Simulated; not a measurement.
**Al₃H₃OS: trial inputs and their diagnosis**

Aim: try 3 inputs for Al₃H₃OS as typed, read how each ends, and find what has to change.

Computed with an electronic-structure code, Gaussian basis. Level: the settings change from run to run.

## Step 1: The geometry

The structure was relaxed beforehand with PBE0-D4 in a triple-zeta def2 set.

8 atoms, charge 0, spin multiplicity 1.

Atoms are counted from 1 here; the program's logs count them from 0.

Bond lengths: O1–Al2 1.698 Å, O1–H6 0.955 Å, Al2–Al3 2.588 Å, Al2–H7 1.585 Å, Al3–Al4 2.410 Å, Al3–S5 2.235 Å, Al4–S5 2.208 Å, Al4–H8 1.582 Å. Angles: Al2–O1–H6 124.6°, O1–Al2–Al3 120.0°, O1–Al2–H7 114.9°, Al3–Al2–H7 125.1°, Al2–Al3–Al4 176.1°, Al2–Al3–S5 127.3°, Al4–Al3–S5 56.6°, Al3–Al4–S5 57.7°, Al3–Al4–H8 175.0°, S5–Al4–H8 127.3°, Al3–S5–Al4 65.7°.

## Step 2: Attempt 1

Input file in.yaml:

```yaml
crystal:
  periodic: [false, false, false]
  atoms:
    - {symbol: O, position_ang: [0.094351, 3.261969, 0.988993]}
    - {symbol: Al, position_ang: [0.516053, 2.144115, -0.491115]}
    - {symbol: Al, position_ang: [-0.139145, -0.678006, -0.407700]}
    - {symbol: Al, position_ang: [-0.908884, -3.265690, -0.412355]}
    - {symbol: S, position_ang: [1.154253, -2.502554, 0.716961]}
    - {symbol: H, position_ang: [-0.331551, 2.917563, 1.908170]}
    - {symbol: H, position_ang: [1.256177, 2.979034, -1.871153]}
    - {symbol: H, position_ang: [-1.538100, -4.920381, -0.494409]}
basis:
  gaussian: {orbitals: def2-SVP}
magnetization: {spin_polarized: true, initial_magnetization: 3}
hamiltonian: {xc: {name: r2SCAN50}, dispersion: d3bj}
output: {forces: true}
```

Started as:

```
> dft run in.yaml --threads 2 --pin off --events-out ev --progress --plain --max-ram 4352MiB
```

Output:

```text
Error: a molecule whose nuclei and cores have a total charge of 66 cannot have a net charge of 0 together with 3 unpaired electrons
```

It took 0.05 s on 2 threads of Arm Neoverse V1, shared host.

Diagnosis: Refused before any calculation. The number of unpaired electrons doesn't fit the electron count. Its coordinates are also moved off the relaxed structure. Fix: make charge and initial_magnetization agree: an even electron count takes an even number of unpaired electrons.

## Step 3: Attempt 2

Input file in.yaml:

```yaml
crystal:
  periodic: [false, false, false]
  atoms:
    - {symbol: O, position_ang: [0.159194, 5.503777, 1.668684]}
    - {symbol: Al, position_ang: [0.870713, 3.617670, -0.828637]}
    - {symbol: Al, position_ang: [-0.234774, -1.143970, -0.687894]}
    - {symbol: Al, position_ang: [-1.533521, -5.510056, -0.695749]}
    - {symbol: S, position_ang: [1.947520, -4.222449, 1.209697]}
    - {symbol: H, position_ang: [-0.559411, 4.922676, 3.219572]}
    - {symbol: H, position_ang: [2.119492, 5.026394, -3.157114]}
    - {symbol: H, position_ang: [-2.595169, -8.301943, -0.834195]}
basis:
  gaussian: {orbitals: cc-pVTZ, fitting: {mean_field: def2-universal-jkfit}}
hamiltonian: {xc: {name: HF}}
correlation: {method: mp2, electrons: all}
```

The command is unchanged.

Output, shortened:

```text
Functional definition: HF
  name "HF"
  cite "Fock, Z. Phys. 61, 126 (1930) doi:10.1007/BF01340294"
  parent pbe
[...]
643 factors; integrals over basis functions are off by at most 1.5e0 eV
[...]
mean field -32631.90099324 eV, -1199.2002428046 hartree, gradient 4.7e-9 eV, S^2 0.000000; 11 other end points of the search recorded, 0 dependent functions left out; unrestricted orbitals would lower it
[...]
unrestricted determinant -32639.15299060 eV, -1199.4667487922 hartree, S^2 4.4098
reference -32631.90099324 eV, -1199.2002428046 hartree; 33, 33 occupied and 175, 175 virtual orbitals, 643 factors
second order -22.16379129 eV of doubles, -0.00000000 eV of singles
Total energy: -32654.06478452 eV, -1200.0147471111 hartree
```

It took 50 s on 2 threads of Arm Neoverse V1, shared host; peak memory 0.5 GiB.

**Diagnosis.** The run converged, but a converged run isn't a right one. The coordinates are in bohr but typed as ångström. The shortest distance is 1.81 Å (O1–H6), against 0.96 Å in the relaxed molecule. Its energy is no property of the relaxed molecule. To mend it, take the coordinates from the file in ångström.

## Step 4: Attempt 3

Input file in.yaml:

```yaml
crystal:
  periodic: [false, false, false]
  atoms:
    - {symbol: O, position_ang: [0.185332, 6.407439, 1.942665]}
    - {symbol: Al, position_ang: [1.013675, 4.211654, -0.964690]}
    - {symbol: Al, position_ang: [-0.273321, -1.331798, -0.800839]}
    - {symbol: Al, position_ang: [-1.785308, -6.414748, -0.809984]}
    - {symbol: S, position_ang: [2.267282, -4.915731, 1.408317]}
    - {symbol: H, position_ang: [-0.651261, 5.730927, 3.748191]}
    - {symbol: H, position_ang: [2.467491, 5.851674, -3.675479]}
    - {symbol: H, position_ang: [-3.021269, -9.665034, -0.971160]}
basis:
  gaussian: {orbitals: def2-mTZVPP}
hamiltonian: {xc: {name: PBE0-DH}}
scf: {lower_state_search: light}
```

Launched as before.

Output, shortened:

```text
Functional definition: PBE0-DH
  name "PBE0-DH"
  cite "Brémond & Adamo, J. Chem. Phys. 135, 024106 (2011) doi:10.1063/1.3604569"
  cite "Perdew, Burke & Ernzerhof, Phys. Rev. Lett. 77, 3865 (1996) doi:10.1103/PhysRevLett.77.3865"
[...]
1179 factors; integrals over basis functions are off by at most 6.9e-4 eV
[...]
mean field -32677.30359530 eV, -1200.8687576552 hartree, gradient 2.8e-6 eV, S^2 0.000000; 9 other end points of the search recorded, 0 dependent functions left out; unrestricted orbitals would lower it
21 core orbitals not correlated: weight in the atoms' cores, before any rotation towards them, 1.000 or more for the frozen orbitals, at most 0.000 for the correlated occupied ones
reference -32677.30363100 eV, -1200.8687589673 hartree; 12, 12 occupied and 99, 99 virtual orbitals, 1179 factors
second order -27.92741207 eV of doubles, -0.00000000 eV of singles
Total energy: -32680.79455751 eV, -1200.9970481502 hartree
```

Run time: 36 s. Hardware: 2 threads of Arm Neoverse V1, shared host; peak memory 0.35 GiB.

Diagnosis: It ended without an error, which proves nothing about the input. The geometry is stretched to more than twice its size. The shortest distance is 2.10 Å (O1–H6), against 0.96 Å in the relaxed molecule. Its energy is no property of the relaxed molecule. To mend it, use the relaxed coordinates.

## Step 5: Summary

| attempt | level | ended | cause | time |
| --- | --- | --- | --- | --- |
| 1 | r2SCAN50/def2-SVP | refused | the number of unpaired electrons doesn't fit the electron count | 0.05 s |
| 2 | MP2/cc-pVTZ | converged | the coordinates are in bohr but typed as ångström | 50 s |
| 3 | PBE0-DH/def2-mTZVPP | converged | the geometry is stretched to more than twice its size | 36 s |

1 refused, 2 converged. A refusal costs next to no computing time. The dangerous case is the input that converges on a wrong geometry, charge, spin, basis or grid: often only a look at the input shows it.
